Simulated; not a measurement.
**CH₃BClO radical: a spread of methods and bases**

How do the results and run time of CH₃BClO radical respond when the settings are drawn wide?

Computed with an electronic-structure code, Gaussian basis. Level: the settings change from run to run.

## (1) The molecule

The structure was relaxed beforehand with PBE0-D4 in a triple-zeta def2 set.

SMILES `CO[B]Cl`, 7 atoms, charge 0, spin multiplicity 2.

Atoms are counted from 1 here; the program's logs count them from 0.

Bond lengths: C1–O2 1.426 Å, C1–H5 1.091 Å, C1–H6 1.090 Å, C1–H7 1.090 Å, O2–B3 1.318 Å, B3–Cl4 1.759 Å. Angles: O2–C1–H5 111.1°, O2–C1–H6 108.1°, O2–C1–H7 108.1°, H5–C1–H6 110.0°, H5–C1–H7 110.0°, H6–C1–H7 109.4°, C1–O2–B3 126.7°, O2–B3–Cl4 126.3°.

## (2) PBE-QIDH/STO-3G

Options: multiplicity 4, atoms shaken by 0.03 Å.

File in.yaml:

```yaml
crystal:
  periodic: [false, false, false]
  atoms:
    - {symbol: C, position_ang: [0.194086, 0.755486, 0.031305]}
    - {symbol: O, position_ang: [-0.563285, -0.131026, -0.794859]}
    - {symbol: B, position_ang: [-0.733139, -1.389603, -0.556779]}
    - {symbol: Cl, position_ang: [0.020345, -2.323327, 0.756918]}
    - {symbol: H, position_ang: [0.654883, 0.297803, 0.861167]}
    - {symbol: H, position_ang: [-0.489468, 1.586030, 0.329189]}
    - {symbol: H, position_ang: [0.982290, 1.202043, -0.600940]}
basis:
  gaussian: {orbitals: STO-3G}
magnetization: {spin_polarized: true, initial_magnetization: 3}
hamiltonian: {xc: {name: PBE-QIDH}}
output: {forces: true}
```

Command:

```
$ dft run in.yaml --threads 2 --pin off --events-out ev --progress --plain --max-ram 32768MiB --backend cpu
```

The program printed (excerpt; [...] marks lines left out):

```text
Functional definition: PBE-QIDH
  name "PBE-QIDH"
  cite "Brémond, Sancho-García, Pérez-Jiménez & Adamo, J. Chem. Phys. 141, 031101 (2014) doi:10.1063/1.4890314"
  cite "Perdew, Burke & Ernzerhof, Phys. Rev. Lett. 77, 3865 (1996) doi:10.1103/PhysRevLett.77.3865"
[...]
349 factors; integrals over basis functions are off by at most 3.2e-5 eV
[...]
mean field -16123.20242066 eV, -592.5167602600 hartree, gradient 4.5e-6 eV, S^2 3.754779; 2 other end points of the search recorded, 0 dependent functions left out
8 core orbitals not correlated: weight in the atoms' cores, before any rotation towards them, 1.000 or more for the frozen orbitals, at most 0.000 for the correlated occupied ones
reference -16123.20242713 eV, -592.5167604980 hartree; 13, 10 occupied and 6, 9 virtual orbitals, 349 factors
second order -3.08312555 eV of doubles, -0.00000000 eV of singles
[...]
Total energy: -16124.23013565 eV, -592.5545280894 hartree
Atom 0 at     0.194086     0.755486     0.031305 Å, force    -0.231067     2.858352    -1.065135 eV/Å
Atom 1 at    -0.563285    -0.131026    -0.794859 Å, force     2.075683    12.957208    -2.411720 eV/Å
Atom 2 at    -0.733139    -1.389603    -0.556779 Å, force    -3.483336   -13.884161     0.781552 eV/Å
Atom 3 at     0.020345    -2.323327     0.756918 Å, force     0.894182    -0.171426     1.103526 eV/Å
Atom 4 at     0.654883     0.297803     0.861167 Å, force     0.603813    -1.352104     1.851719 eV/Å
Atom 5 at    -0.489468     1.586030     0.329189 Å, force     0.205749    -0.406887    -0.018622 eV/Å
Atom 6 at     0.982290     1.202043    -0.600940 Å, force    -0.065023    -0.000982    -0.241319 eV/Å
Dipole moment:     0.203106     1.234969    -0.128486 e Å
```

Run time: 2.6 s. Hardware: 2 threads, shared host.

Largest force 14.336 eV/Å, dipole 6.04 D, ⟨S²⟩ 3.755.

## (3) wB97/def2-mTZVPP

Options: multiplicity 4, atoms shaken by 0.08 Å, the search for lower states set to full.

File in.yaml:

```yaml
crystal:
  periodic: [false, false, false]
  atoms:
    - {symbol: C, position_ang: [0.153881, 0.683156, 0.067612]}
    - {symbol: O, position_ang: [-0.548333, -0.266282, -0.846250]}
    - {symbol: B, position_ang: [-0.759999, -1.466187, -0.691608]}
    - {symbol: Cl, position_ang: [0.011578, -2.396206, 0.764666]}
    - {symbol: H, position_ang: [0.521117, 0.348400, 0.783709]}
    - {symbol: H, position_ang: [-0.378758, 1.588235, 0.244540]}
    - {symbol: H, position_ang: [1.027122, 1.209215, -0.556789]}
basis:
  gaussian: {orbitals: def2-mTZVPP}
magnetization: {spin_polarized: true, initial_magnetization: 3}
hamiltonian: {xc: {name: wB97}}
scf: {lower_state_search: full}
output: {forces: true}
```

The command is unchanged.

The program printed (excerpt; [...] marks lines left out):

```text
Functional definition: wB97
  name "wB97"
  cite "Chai & Head-Gordon, J. Chem. Phys. 128, 084106 (2008) doi:10.1063/1.2834918"
  cite "Becke, J. Chem. Phys. 107, 8554 (1997) doi:10.1063/1.475007"
[...]
  # The coefficients of nought are those of the uniform gas.
[...]
      + integral(e_c_pw_opposite_spin*poly(b97_u_opposite, 1, cos1, cos2, cos3, cos4))
945 factors; their error is unknown
331 factors; integrals over basis functions are off by at most 2.4e-5 eV
[...]
mean field -16323.17573923 eV, -599.8656441708 hartree, gradient 5.7e-6 eV, S^2 3.756129; 10 other end points of the search recorded, 0 dependent functions left out
[...]
reference -16323.17573650 eV, -599.8656440705 hartree; 21, 18 occupied and 83, 86 virtual orbitals, 945 factors
Total energy: -16323.17573650 eV, -599.8656440705 hartree
Atom 0 at     0.153881     0.683156     0.067612 Å, force    -3.832832     6.414402   -15.315736 eV/Å
Atom 1 at    -0.548333    -0.266282    -0.846250 Å, force     3.236626    11.070317     0.724214 eV/Å
Atom 2 at    -0.759999    -1.466187    -0.691608 Å, force    -2.805136    -8.808064    -0.057211 eV/Å
Atom 3 at     0.011578    -2.396206     0.764666 Å, force     0.795530    -0.847050     1.218277 eV/Å
Atom 4 at     0.521117     0.348400     0.783709 Å, force     5.619859    -6.332606    12.033242 eV/Å
Atom 5 at    -0.378758     1.588235     0.244540 Å, force    -1.510044     0.210688     0.417392 eV/Å
Atom 6 at     1.027122     1.209215    -0.556789 Å, force    -1.504002    -1.707687     0.979823 eV/Å
Dipole moment:     0.510524     0.272154     0.694103 e Å
```

It took 49 s on 2 threads, shared host.

Largest force 17.041 eV/Å, dipole 4.34 D, ⟨S²⟩ 3.756.

## (4) BCCD(T)/pcseg-2

Set apart from the defaults: atoms shaken by 0.03 Å, a grid of angular degree 23, correlated electrons set to all.

File in.yaml:

```yaml
crystal:
  periodic: [false, false, false]
  atoms:
    - {symbol: C, position_ang: [0.193899, 0.834160, -0.016001]}
    - {symbol: O, position_ang: [-0.495846, -0.067272, -0.805799]}
    - {symbol: B, position_ang: [-0.609203, -1.393965, -0.587074]}
    - {symbol: Cl, position_ang: [0.038840, -2.330800, 0.736590]}
    - {symbol: H, position_ang: [0.639720, 0.368261, 0.853759]}
    - {symbol: H, position_ang: [-0.560410, 1.548055, 0.427360]}
    - {symbol: H, position_ang: [0.990814, 1.203641, -0.624712]}
basis:
  gaussian: {orbitals: pcseg-2, final_grid: {core_spheres: 8, valence_spheres: 7, degree: 23}}
magnetization: {spin_polarized: true, initial_magnetization: 1}
hamiltonian: {xc: {name: HF}}
correlation: {method: bccd_t, electrons: all}
```

Command:

```
$ dft run in.yaml --threads 2 --pin off --events-out ev --progress --plain --max-ram 32768MiB --backend cuda --devices 0, --max-vram 18GiB
```

The program printed (excerpt; [...] marks lines left out):

```text
Functional definition: HF
  name "HF"
  cite "Fock, Z. Phys. 61, 126 (1930) doi:10.1007/BF01340294"
  parent pbe
[...]
1005 factors; integrals over basis functions are off by at most 8.9e-4 eV
[...]
mean field -16292.52886761 eV, -598.7393924118 hartree, gradient 1.8e-6 eV, S^2 0.754876; 0 other end points of the search recorded, 0 dependent functions left out
reference -16292.52886761 eV, -598.7393924118 hartree; 20, 19 occupied and 146, 147 virtual orbitals, 1005 factors
second order -19.74203789 eV of doubles, -0.00000000 eV of singles
cycle   1  -20.05418627 eV  change   -3.1e-1 eV  update   9.4e-2
[...]
cycle  10  -20.54321454 eV  change   -2.6e-7 eV  update   2.2e-5
perturbative correction -0.80412679 eV, -0.0295511146 hartree
Total energy: -16313.87620894 eV, -599.5238927362 hartree
```

It took 21 s on 1 × H100 (card shared with other runs) with 2 threads, shared host; peak host memory 0.83 GiB.

⟨S²⟩ 0.755.

## (5) B97M-V/cc-pVDZ

Options: multiplicity 4.

File in.yaml:

```yaml
crystal:
  periodic: [false, false, false]
  atoms:
    - {symbol: C, position_ang: [0.185717, 0.782851, 0.005567]}
    - {symbol: O, position_ang: [-0.539619, -0.141154, -0.803312]}
    - {symbol: B, position_ang: [-0.677138, -1.435006, -0.591746]}
    - {symbol: Cl, position_ang: [0.001988, -2.349802, 0.748194]}
    - {symbol: H, position_ang: [0.635756, 0.283873, 0.864909]}
    - {symbol: H, position_ang: [-0.506887, 1.554392, 0.341964]}
    - {symbol: H, position_ang: [0.961382, 1.236744, -0.611276]}
basis:
  gaussian: {orbitals: cc-pVDZ}
magnetization: {spin_polarized: true, initial_magnetization: 3}
hamiltonian: {xc: {name: B97M-V}}
output: {forces: true}
```

Command:

```
$ dft run in.yaml --threads 2 --pin off --events-out ev --progress --plain --max-ram 32768MiB --backend cpu
```

The program printed (excerpt; [...] marks lines left out):

```text
Functional definition: B97M-V
  name "B97M-V"
  cite "Mardirossian & Head-Gordon, J. Chem. Phys. 142, 074111 (2015) doi:10.1063/1.4907719"
  cite "Becke, J. Chem. Phys. 107, 8554 (1997) doi:10.1063/1.475007"
  cite "Vydrov & Van Voorhis, J. Chem. Phys. 133, 244103 (2010) doi:10.1063/1.3521275"
  # Of w^i u^j: cxij and so on, Table III.
[...]
  gx(w, u) = cx00 + cx01*u + cx02*u^2 + (cx10 + cx11*u)*w
  gss(w, u) = css00 + css02*u^2 + css10*w + (css32*w^3 + css42*w^4)*u^2
  gos(w, u) = cos00 + cos01*u + cos03*u^3 + cos10*w + cos32*w^3*u^2
[...]
      + integral(e_c_pw_mod_opposite_spin*gos(b97_w_opposite, b97_u_opposite)) + vv10(b, c)
907 factors; their error is unknown
[...]
mean field -16321.98225186 eV, -599.8217843190 hartree, gradient 1.1e-5 eV, S^2 3.755269; 8 other end points of the search recorded, 0 dependent functions left out
[...]
reference -16321.98229645 eV, -599.8217859576 hartree; 21, 18 occupied and 54, 57 virtual orbitals, 907 factors
Total energy: -16321.98229645 eV, -599.8217859576 hartree
Atom 0 at     0.185717     0.782851     0.005567 Å, force    -0.273880    -1.124701    -0.034288 eV/Å
Atom 1 at    -0.539619    -0.141154    -0.803312 Å, force     1.444134     7.690184    -0.295628 eV/Å
Atom 2 at    -0.677138    -1.435006    -0.591746 Å, force    -1.867844    -6.447931    -0.762922 eV/Å
Atom 3 at     0.001988    -2.349802     0.748194 Å, force     0.831007    -0.643372     1.485115 eV/Å
Atom 4 at     0.635756     0.283873     0.864909 Å, force     0.020052    -0.060209     0.047676 eV/Å
Atom 5 at    -0.506887     1.554392     0.341964 Å, force    -0.246474     0.329861    -0.110044 eV/Å
Atom 6 at     0.961382     1.236744    -0.611276 Å, force     0.093004     0.256170    -0.329910 eV/Å
Dipole moment:     0.419852     0.809715     0.378927 e Å
```

It took 17 s on 2 threads, shared host.

Largest force 7.830 eV/Å, dipole 4.74 D, ⟨S²⟩ 3.755.

## (6) HSE06/aug-pcseg-2

This run has restricted open-shell orbitals.

in.yaml: that of step 5 with these lines changed.

```diff
@@ -11,5 +11,5 @@
 basis:
-  gaussian: {orbitals: cc-pVDZ}
-magnetization: {spin_polarized: true, initial_magnetization: 3}
-hamiltonian: {xc: {name: B97M-V}}
+  gaussian: {orbitals: aug-pcseg-2}
+magnetization: {spin_polarized: false, initial_magnetization: 1}
+hamiltonian: {xc: {name: HSE06}}
 output: {forces: true}
```

Launched as before.

The program printed (excerpt; [...] marks lines left out):

```text
Functional definition: HSE06
  name "HSE06"
  cite "Heyd, Scuseria & Ernzerhof, J. Chem. Phys. 118, 8207 (2003) doi:10.1063/1.1564060"
  cite "Krukau, Vydrov, Izmaylov & Scuseria, J. Chem. Phys. 125, 224106 (2006) doi:10.1063/1.2404663"
  cite "Heyd & Scuseria, J. Chem. Phys. 120, 7274 (2004) doi:10.1063/1.1668634"
  cite "Ernzerhof & Perdew, J. Chem. Phys. 109, 3313 (1998) doi:10.1063/1.476928"
  cite "Perdew, Burke & Ernzerhof, Phys. Rev. Lett. 77, 3865 (1996) doi:10.1103/PhysRevLett.77.3865"
  parent pbe
[...]
  # The whole range is PBE's own exchange, as in plane waves. The composition of these papers is wPBEh.
[...]
1121 factors; their error is unknown
143 factors; integrals over basis functions are off by at most 2.0e-6 eV
[...]
mean field -16325.07543204 eV, -599.9354565938 hartree, gradient 1.2e-5 eV, S^2 0.750000; 0 other end points of the search recorded, 0 dependent functions left out
[...]
reference -16325.07549225 eV, -599.9354588064 hartree; 20, 19 occupied and 237, 238 virtual orbitals, 1121 factors
Total energy: -16325.07549225 eV, -599.9354588064 hartree
Atom 0 at     0.185717     0.782851     0.005567 Å, force     0.014656     0.023655     0.015797 eV/Å
Atom 1 at    -0.539619    -0.141154    -0.803312 Å, force    -0.008487    -0.090769     0.014981 eV/Å
Atom 2 at    -0.677138    -1.435006    -0.591746 Å, force     0.009974     0.093856    -0.014258 eV/Å
Atom 3 at     0.001988    -2.349802     0.748194 Å, force    -0.001339    -0.012953     0.001820 eV/Å
Atom 4 at     0.635756     0.283873     0.864909 Å, force    -0.014500     0.025314    -0.030668 eV/Å
Atom 5 at    -0.506887     1.554392     0.341964 Å, force     0.027022    -0.025404    -0.011263 eV/Å
Atom 6 at     0.961382     1.236744    -0.611276 Å, force    -0.027327    -0.013699     0.023591 eV/Å
Dipole moment:     0.183213     0.419261     0.143512 e Å
```

Wall time 25 s (2 threads, shared host); peak memory 0.95 GiB.

Largest force 0.095 eV/Å, dipole 2.30 D.

[end of part 1 of 2]

Hardware used for the timed runs behind this: 2 threads (processor not recorded), plus one NVIDIA H100 GPU for one of the runs. Some GPUs were shared, and the program was a development build.
